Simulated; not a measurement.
# InICl2: single points with varied inputs

How do the results and run time of InICl2 respond when the settings are drawn wide?

The runs use an electronic-structure code, Gaussian basis; the settings change from run to run.

### Step 1. The geometry

The structure was relaxed beforehand with PBE0-D4 in a triple-zeta def2 set. In, I take a core potential in def2 sets; no spin-orbit term is included.

SMILES `[Cl][In]([Cl])[I]`, 4 atoms, charge 0, spin multiplicity 1.

Atoms are counted from 1 here; the program's logs count them from 0.

Bond lengths: Cl1–In2 2.302 Å, In2–Cl3 2.302 Å, In2–I4 2.617 Å. Angles: Cl1–In2–Cl3 117.0°, Cl1–In2–I4 121.5°, Cl3–In2–I4 121.5°.

### Step 2. B3LYP/def2-SVPD

Contents of in.yaml:

```yaml
crystal:
  periodic: [false, false, false]
  atoms:
    - {symbol: Cl, position_ang: [-1.689316, -1.184993, 1.071482]}
    - {symbol: In, position_ang: [0.023442, -0.052439, 0.031253]}
    - {symbol: Cl, position_ang: [2.170675, -0.616583, 0.639020]}
    - {symbol: I, position_ang: [-0.449301, 1.793716, -1.762056]}
basis:
  gaussian: {orbitals: def2-SVPD}
hamiltonian: {xc: {name: B3LYP}}
output: {forces: true}
```

Launch:

```bash
> dft run in.yaml --threads 4 --pin off --events-out ev --progress --plain --max-ram 10444MiB
```

The log of the run:

```text
Functional definition: B3LYP
  name "B3LYP"
  cite "Stephens, Devlin, Chabalowski & Frisch, J. Phys. Chem. 98, 11623 (1994) doi:10.1021/j100096a001"
  cite "Becke, Phys. Rev. A 38, 3098 (1988) doi:10.1103/PhysRevA.38.3098"
  cite "Lee, Yang & Parr, Phys. Rev. B 37, 785 (1988) doi:10.1103/PhysRevB.37.785"
  cite "Vosko, Wilk & Nusair, Can. J. Phys. 58, 1200 (1980) doi:10.1139/p80-159"
  parameter a0 = 0.2
  parameter ax = 0.72
  parameter ac = 0.81
  exchange = (1 - a0 - ax)*slater_x + ax*b88_x + a0*exact_x
  correlation = (1 - ac)*vwn_rpa_c + ac*lyp_c
1358 factors; integrals over basis functions are off by at most 2.3e-4 eV
mean field evaluation 1: about -38319.9006 eV, gradient 2.5e1 eV
mean field evaluation 2: about -38317.7805 eV, gradient 3.8e1 eV
mean field evaluation 4: about -38321.6756 eV, gradient 7.1e-1 eV
mean field evaluation 8: about -38321.7012 eV, gradient 6.0e-2 eV
mean field evaluation 16: about -38321.7012 eV, gradient 2.4e-5 eV
mean field -38321.70120385 eV, -1408.2965438594 hartree, gradient 2.4e-5 eV, S^2 0.000000; 0 other end points of the search recorded, 0 dependent functions left out
the calculation of the forces begins
reference -38321.70146594 eV, -1408.2965534912 hartree; 40, 40 occupied and 81, 81 virtual orbitals, 1358 factors
Total energy: -38321.70146594 eV, -1408.2965534912 hartree
Atom 0 at    -1.689316    -1.184993     1.071482 Å, force    -0.680573    -0.450105     0.413446 eV/Å
Atom 1 at     0.023442    -0.052439     0.031253 Å, force    -0.074459     0.290224    -0.281953 eV/Å
Atom 2 at     2.170675    -0.616583     0.639020 Å, force     0.853419    -0.224293     0.241657 eV/Å
Atom 3 at    -0.449301     1.793716    -1.762056 Å, force    -0.098387     0.384174    -0.373151 eV/Å
Dipole moment:    -0.055240     0.215738    -0.209526 e Å
```

Run time: 2.6 s. Hardware: 4 threads of Arm Neoverse V1, shared host; peak memory 0.33 GiB.

Largest force 0.915 eV/Å, dipole 1.47 D.

### Step 3. PBE0-DH/def2-mTZVPP

Set apart from the defaults: charge +1, multiplicity 2, density fitting with def2-universal-jkfit, the search for lower states set to light.

Edit in.yaml of step 2 so:

```diff
@@ -8,4 +8,6 @@
 basis:
-  gaussian: {orbitals: def2-SVPD}
-hamiltonian: {xc: {name: B3LYP}}
-output: {forces: true}
+  gaussian: {orbitals: def2-mTZVPP, fitting: {mean_field: def2-universal-jkfit}}
+total_charge: 1
+magnetization: {spin_polarized: true, initial_magnetization: 1}
+hamiltonian: {xc: {name: PBE0-DH}}
+scf: {lower_state_search: light}
```

The command is unchanged.

The log of the run, cut to the lines that bear on the results:

```text
Functional definition: PBE0-DH
  name "PBE0-DH"
  cite "Brémond & Adamo, J. Chem. Phys. 135, 024106 (2011) doi:10.1063/1.3604569"
  cite "Perdew, Burke & Ernzerhof, Phys. Rev. Lett. 77, 3865 (1996) doi:10.1103/PhysRevLett.77.3865"
[...]
692 factors; integrals over basis functions are off by at most 4.6e-1 eV
[...]
mean field -38295.79607251 eV, -1407.3445478419 hartree, gradient 2.3e-6 eV, S^2 0.754017; 6 other end points of the search recorded, 0 dependent functions left out
18 core orbitals not correlated: weight in the atoms' cores, before any rotation towards them, 1.000 or more for the frozen orbitals, at most 0.000 for the correlated occupied ones
reference -38295.79609394 eV, -1407.3445486294 hartree; 22, 21 occupied and 86, 87 virtual orbitals, 692 factors
second order -18.76957600 eV of doubles, -0.00000000 eV of singles
Total energy: -38298.14229094 eV, -1407.4307697788 hartree
```

It took 11 s on 4 threads of Arm Neoverse V1, shared host; peak memory 0.48 GiB.

⟨S²⟩ 0.754.

### Step 4. SPW92/def2-TZVPD

Contents of in.yaml:

```yaml
crystal:
  periodic: [false, false, false]
  atoms:
    - {symbol: Cl, position_ang: [-1.689316, -1.184993, 1.071482]}
    - {symbol: In, position_ang: [0.023442, -0.052439, 0.031253]}
    - {symbol: Cl, position_ang: [2.170675, -0.616583, 0.639020]}
    - {symbol: I, position_ang: [-0.449301, 1.793716, -1.762056]}
basis:
  gaussian: {orbitals: def2-TZVPD}
hamiltonian: {xc: {name: SPW92}}
output: {forces: true}
```

Same command.

The log of the run, cut to the lines that bear on the results:

```text
Functional definition: SPW92
  name "SPW92"
  cite "Dirac, Proc. Camb. Phil. Soc. 26, 376 (1930) doi:10.1017/S0305004100016108"
  cite "Slater, Phys. Rev. 81, 385 (1951) doi:10.1103/PhysRev.81.385"
  cite "Perdew & Wang, Phys. Rev. B 45, 13244 (1992) doi:10.1103/PhysRevB.45.13244"
[...]
1405 factors; their error is unknown
[...]
mean field -38224.72278806 eV, -1404.7326528135 hartree, gradient 3.3e-5 eV, S^2 0.000000; 0 other end points of the search recorded, 0 dependent functions left out
[...]
reference -38224.72285151 eV, -1404.7326551453 hartree; 40, 40 occupied and 167, 167 virtual orbitals, 1405 factors
Total energy: -38224.72285151 eV, -1404.7326551453 hartree
Atom 0 at    -1.689316    -1.184993     1.071482 Å, force     0.141348     0.090486    -0.082949 eV/Å
Atom 1 at     0.023442    -0.052439     0.031253 Å, force    -0.007259     0.027900    -0.027191 eV/Å
Atom 2 at     2.170675    -0.616583     0.639020 Å, force    -0.175597     0.043750    -0.047378 eV/Å
Atom 3 at    -0.449301     1.793716    -1.762056 Å, force     0.041508    -0.162136     0.157518 eV/Å
Dipole moment:    -0.050437     0.196986    -0.191315 e Å
```

Wall time 1.8 s (4 threads of Arm Neoverse V1, shared host); peak memory 0.32 GiB.

Largest force 0.230 eV/Å, dipole 1.34 D.

### Step 5. r2SCAN/def2-TZVP

Options: D3(BJ) dispersion.

Edit in.yaml of step 4 so:

```diff
@@ -8,4 +8,3 @@
 basis:
-  gaussian: {orbitals: def2-TZVPD}
-hamiltonian: {xc: {name: SPW92}}
-output: {forces: true}
+  gaussian: {orbitals: def2-TZVP}
+hamiltonian: {xc: {name: r2SCAN}, dispersion: d3bj}
```

Same command.

The log of the run, cut to the lines that bear on the results:

```text
Warning: the engine holds no damping parameters fitted to this dispersion correction and functional, so the run takes those fitted to r2scan beside the three-body term, which d3bj leaves out (hamiltonian.dispersion, under Limitations)
Functional definition: r2SCAN
  name "r2SCAN"
  cite "Furness, Kaplan, Ning, Perdew & Sun, J. Phys. Chem. Lett. 11, 8208 (2020) doi:10.1021/acs.jpclett.0c02405"
  cite "Furness, Kaplan, Ning, Perdew & Sun, J. Phys. Chem. Lett. 11, 9248 (2020) doi:10.1021/acs.jpclett.0c03077"
  parent r2scan
[...]
1267 factors; their error is unknown
[...]
mean field -38328.94666850 eV, -1408.5628097744 hartree, gradient 2.6e-5 eV, S^2 0.000000; 0 other end points of the search recorded, 0 dependent functions left out
reference -38328.94668195 eV, -1408.5628102684 hartree; 40, 40 occupied and 134, 134 virtual orbitals, 1267 factors
Total energy: -38328.98816417 eV, -1408.5643347118 hartree
```

Run time: 3.7 s. Hardware: 4 threads of Arm Neoverse V1, shared host; peak memory 0.27 GiB.

### Step 6. SVWN5/def2-TZVP

Set apart from the defaults: coordinates scaled by 0.92, the search for lower states set to off.

Contents of in.yaml:

```yaml
crystal:
  periodic: [false, false, false]
  atoms:
    - {symbol: Cl, position_ang: [-1.554170, -1.090194, 0.985763]}
    - {symbol: In, position_ang: [0.021567, -0.048244, 0.028753]}
    - {symbol: Cl, position_ang: [1.997021, -0.567256, 0.587898]}
    - {symbol: I, position_ang: [-0.413357, 1.650218, -1.621091]}
basis:
  gaussian: {orbitals: def2-TZVP}
hamiltonian: {xc: {name: SVWN5}}
scf: {lower_state_search: off}
```

Launched as before.

The log of the run, cut to the lines that bear on the results:

```text
Functional definition: SVWN5
  name "SVWN5"
  cite "Dirac, Proc. Camb. Phil. Soc. 26, 376 (1930) doi:10.1017/S0305004100016108"
  cite "Slater, Phys. Rev. 81, 385 (1951) doi:10.1103/PhysRev.81.385"
  cite "Vosko, Wilk & Nusair, Can. J. Phys. 58, 1200 (1980) doi:10.1139/p80-159"
[...]
1267 factors; their error is unknown
[...]
mean field -38224.62140217 eV, -1404.7289269509 hartree, gradient 8.9e-6 eV, S^2 0.000000; 0 other end points of the search recorded, 0 dependent functions left out
reference -38224.62144537 eV, -1404.7289285385 hartree; 40, 40 occupied and 134, 134 virtual orbitals, 1267 factors
Total energy: -38224.62144537 eV, -1404.7289285385 hartree
Checks for a lower state left out: stability, starts, cluster_reference, orbital_swaps, neighbouring_geometries, increment
```

Wall time 0.7 s (4 threads of Arm Neoverse V1, shared host).

### Step 7. PBE0/ANO-RCC-VTZP

This run has coordinates scaled by 1.12.

Contents of in.yaml:

```yaml
crystal:
  periodic: [false, false, false]
  atoms:
    - {symbol: Cl, position_ang: [-1.892034, -1.327193, 1.200060]}
    - {symbol: In, position_ang: [0.026256, -0.058732, 0.035004]}
    - {symbol: Cl, position_ang: [2.431156, -0.690573, 0.715702]}
    - {symbol: I, position_ang: [-0.503217, 2.008961, -1.973503]}
basis:
  gaussian: {orbitals: ANO-RCC-VTZP}
hamiltonian: {xc: {name: PBE0}}
```

Launched as before.

The log of the run:

```text
Functional definition: PBE0
  name "PBE0"
  cite "Adamo & Barone, J. Chem. Phys. 110, 6158 (1999) doi:10.1063/1.478522"
  cite "Perdew, Burke & Ernzerhof, Phys. Rev. Lett. 77, 3865 (1996) doi:10.1103/PhysRevLett.77.3865"
  parent pbe
  parameter a = 0.25
  parameter kappa = 0.804
  parameter beta = 0.06672455060314922
  exchange = (1 - a)*pbe_x(kappa = kappa, mu = beta*pi^2/3) + a*exact_x
  correlation = pbe_c(beta = beta)
1572 factors; integrals over basis functions are off by at most 6.4e-4 eV
mean field evaluation 1: about -378752.2293 eV, gradient 2.7e1 eV
mean field evaluation 2: about -378747.7455 eV, gradient 5.1e1 eV
mean field evaluation 4: about -378754.4806 eV, gradient 1.8e0 eV
mean field evaluation 8: about -378754.5014 eV, gradient 1.5e-1 eV
mean field evaluation 16: about -378754.5014 eV, gradient 6.2e-5 eV
mean field -378754.50142797 eV, -13918.9711984560 hartree, gradient 6.2e-5 eV, S^2 0.000000; 0 other end points of the search recorded, 0 dependent functions left out
reference -378754.50147638 eV, -13918.9712002351 hartree; 68, 68 occupied and 136, 136 virtual orbitals, 1572 factors
Total energy: -378754.50147638 eV, -13918.9712002351 hartree
Relativity: scalar
```

Run time: 14 s. Hardware: 4 threads of Arm Neoverse V1, shared host; peak memory 0.85 GiB.

### Step 8. revPBE0/def2-SVP

Options: multiplicity 3, coordinates scaled by 0.96, density fitting with def2-universal-jkfit, D4 dispersion.

Contents of in.yaml:

```yaml
crystal:
  periodic: [false, false, false]
  atoms:
    - {symbol: Cl, position_ang: [-1.621743, -1.137594, 1.028623]}
    - {symbol: In, position_ang: [0.022505, -0.050342, 0.030003]}
    - {symbol: Cl, position_ang: [2.083848, -0.591920, 0.613459]}
    - {symbol: I, position_ang: [-0.431329, 1.721967, -1.691574]}
basis:
  gaussian: {orbitals: def2-SVP, fitting: {mean_field: def2-universal-jkfit}}
magnetization: {spin_polarized: true, initial_magnetization: 2}
hamiltonian: {xc: {name: revPBE0}, dispersion: d4}
output: {forces: true}
```

Launched as before.

The log of the run, cut to the lines that bear on the results:

```text
Functional definition: revPBE0
  name "revPBE0"
  cite "Zhang & Yang, Phys. Rev. Lett. 80, 890 (1998) doi:10.1103/PhysRevLett.80.890"
  cite "Adamo & Barone, J. Chem. Phys. 110, 6158 (1999) doi:10.1063/1.478522"
  cite "Perdew, Burke & Ernzerhof, Phys. Rev. Lett. 77, 3865 (1996) doi:10.1103/PhysRevLett.77.3865"
[...]
692 factors; integrals over basis functions are off by at most 3.0e-2 eV
[...]
mean field -38309.50325502 eV, -1407.8482775080 hartree, gradient 5.6e-7 eV, S^2 2.004499; 10 other end points of the search recorded, 0 dependent functions left out
[...]
reference -38309.50329293 eV, -1407.8482789010 hartree; 41, 39 occupied and 47, 49 virtual orbitals, 692 factors
Total energy: -38309.86736703 eV, -1407.8616583778 hartree
Atom 0 at    -1.621743    -1.137594     1.028623 Å, force    -3.086973    -2.025446     1.859425 eV/Å
Atom 1 at     0.022505    -0.050342     0.030003 Å, force     0.296664    -1.159131     1.126756 eV/Å
Atom 2 at     2.083848    -0.591920     0.613459 Å, force     3.862415    -1.002176     1.080907 eV/Å
Atom 3 at    -0.431329     1.721967    -1.691574 Å, force    -1.072106     4.186753    -4.067087 eV/Å
Dipole moment:    -0.186118     0.726829    -0.706074 e Å
```

It took 10 s on 4 threads of Arm Neoverse V1, shared host; peak memory 0.32 GiB.

Largest force 5.935 eV/Å, dipole 4.95 D, ⟨S²⟩ 2.004.

### Step 9. wB97X-V/def2-SVP

Options: relativity set to scalar.

Contents of in.yaml:

```yaml
crystal:
  periodic: [false, false, false]
  atoms:
    - {symbol: Cl, position_ang: [-1.689316, -1.184993, 1.071482]}
    - {symbol: In, position_ang: [0.023442, -0.052439, 0.031253]}
    - {symbol: Cl, position_ang: [2.170675, -0.616583, 0.639020]}
    - {symbol: I, position_ang: [-0.449301, 1.793716, -1.762056]}
basis:
  gaussian: {orbitals: def2-SVP}
hamiltonian: {xc: {name: wB97X-V}, pseudopotentials: {relativity: scalar}}
output: {forces: true}
```

Same command.

The log of the run, cut to the lines that bear on the results:

```text
Functional definition: wB97X-V
  name "wB97X-V"
  cite "Mardirossian & Head-Gordon, Phys. Chem. Chem. Phys. 16, 9904 (2014) doi:10.1039/C3CP54374A"
  cite "Becke, J. Chem. Phys. 107, 8554 (1997) doi:10.1063/1.475007"
  cite "Vydrov & Van Voorhis, J. Chem. Phys. 133, 244103 (2010) doi:10.1063/1.3521275"
[...]
      + integral(e_c_pw_opposite_spin*poly(b97_u_opposite, cos0, cos1)) + vv10(b, c)
989 factors; integrals over basis functions are off by at most 2.3e-4 eV
213 factors; integrals over basis functions are off by at most 9.4e-6 eV
[...]
mean field -38379.54745412 eV, -1410.4223543471 hartree, gradient 5.8e-5 eV, S^2 0.000000; 0 other end points of the search recorded, 0 dependent functions left out
[...]
reference -38379.54745216 eV, -1410.4223542753 hartree; 40, 40 occupied and 48, 48 virtual orbitals, 989 factors
Total energy: -38379.54745216 eV, -1410.4223542753 hartree
Relativity: scalar
Atom 0 at    -1.689316    -1.184993     1.071482 Å, force    -0.178300    -0.117144     0.107591 eV/Å
Atom 1 at     0.023442    -0.052439     0.031253 Å, force    -0.034385     0.133738    -0.129991 eV/Å
Atom 2 at     2.170675    -0.616583     0.639020 Å, force     0.223322    -0.058081     0.062670 eV/Å
Atom 3 at    -0.449301     1.793716    -1.762056 Å, force    -0.010636     0.041487    -0.040271 eV/Å
Dipole moment:    -0.041218     0.160977    -0.156328 e Å
```

It took 5.5 s on 4 threads of Arm Neoverse V1, shared host; peak memory 0.3 GiB.

Largest force 0.239 eV/Å, dipole 1.10 D.

### Step 10. r2SCANh/def2-mTZVPP

Edit in.yaml of step 9 so:

```diff
@@ -8,4 +8,4 @@
 basis:
-  gaussian: {orbitals: def2-SVP}
-hamiltonian: {xc: {name: wB97X-V}, pseudopotentials: {relativity: scalar}}
+  gaussian: {orbitals: def2-mTZVPP}
+hamiltonian: {xc: {name: r2SCANh}}
 output: {forces: true}
```

Launched as before.

The log of the run, cut to the lines that bear on the results:

```text
Functional definition: r2SCANh
  name "r2SCANh"
  cite "Bursch, Neugebauer, Ehlert & Grimme, J. Chem. Phys. 156, 134105 (2022) doi:10.1063/5.0086040"
  cite "Furness, Kaplan, Ning, Perdew & Sun, J. Phys. Chem. Lett. 11, 8208 (2020) doi:10.1021/acs.jpclett.0c02405"
  cite "Furness, Kaplan, Ning, Perdew & Sun, J. Phys. Chem. Lett. 11, 9248 (2020) doi:10.1021/acs.jpclett.0c03077"
  parent r2scan
[...]
1251 factors; integrals over basis functions are off by at most 2.1e-4 eV
[...]
mean field -38325.56780471 eV, -1408.4386388204 hartree, gradient 1.1e-5 eV, S^2 0.000000; 0 other end points of the search recorded, 0 dependent functions left out
[...]
reference -38325.56781664 eV, -1408.4386392587 hartree; 40, 40 occupied and 86, 86 virtual orbitals, 1251 factors
Total energy: -38325.56781664 eV, -1408.4386392587 hartree
Atom 0 at    -1.689316    -1.184993     1.071482 Å, force    -0.161530    -0.103727     0.095161 eV/Å
Atom 1 at     0.023442    -0.052439     0.031253 Å, force    -0.011248     0.043430    -0.042263 eV/Å
Atom 2 at     2.170675    -0.616583     0.639020 Å, force     0.201135    -0.050395     0.054599 eV/Å
Atom 3 at    -0.449301     1.793716    -1.762056 Å, force    -0.028357     0.110692    -0.107497 eV/Å
Dipole moment:    -0.052598     0.205418    -0.199500 e Å
```

Run time: 3.9 s. Hardware: 4 threads of Arm Neoverse V1, shared host; peak memory 0.34 GiB.

Largest force 0.214 eV/Å, dipole 1.40 D.

### Step 11. The runs in one table

| level | charge | multiplicity | geometry | functions | energy (eV) | time |
| --- | --- | --- | --- | --- | --- | --- |
| B3LYP/def2-SVPD | 0 | 1 | relaxed | 121 | -38321.701 | 2.6 s |
| PBE0-DH/def2-mTZVPP | 1 | 2 | relaxed | 126 | -38298.142 | 11 s |
| SPW92/def2-TZVPD | 0 | 1 | relaxed | 207 | -38224.723 | 1.8 s |
| r2SCAN/def2-TZVP | 0 | 1 | relaxed | 174 | -38328.988 | 3.7 s |
| SVWN5/def2-TZVP | 0 | 1 | scaled | 174 | -38224.621 | 0.7 s |
| PBE0/ANO-RCC-VTZP | 0 | 1 | scaled | 204 | -378754.501 | 14 s |
| revPBE0/def2-SVP | 0 | 3 | scaled | 88 | -38309.867 | 10 s |
| wB97X-V/def2-SVP | 0 | 1 | relaxed | 88 | -38379.547 | 5.5 s |
| r2SCANh/def2-mTZVPP | 0 | 1 | relaxed | 126 | -38325.568 | 3.9 s |

### Step 12. Summary of results

| quantity | value |
| --- | --- |
| runs | 9 |
| quickest | SVWN5/def2-TZVP, 0.7 s |
| slowest | PBE0/ANO-RCC-VTZP, 14 s |
| spread of total energies, same state and geometry | 154.8 eV |
| dipole, same state and geometry | 1.10 to 1.47 D |

In words: Run time spans a factor of 20, from SVWN5/def2-TZVP to PBE0/ANO-RCC-VTZP. The jobs differ in tasks and options as well as level. Some of these runs are scalar-relativistic and others not, which shifts the totals of all-electron atoms past neon by eV; core potentials, where a basis has them, take the core out of the total altogether. At the PBE0-D4/def2-TZVP geometry and in the same state, runs without warnings or point charges leave forces up to 0.91 eV/Å (B3LYP/def2-SVPD). At that geometry and state the dipole changes by 34 % between the lowest and highest value.
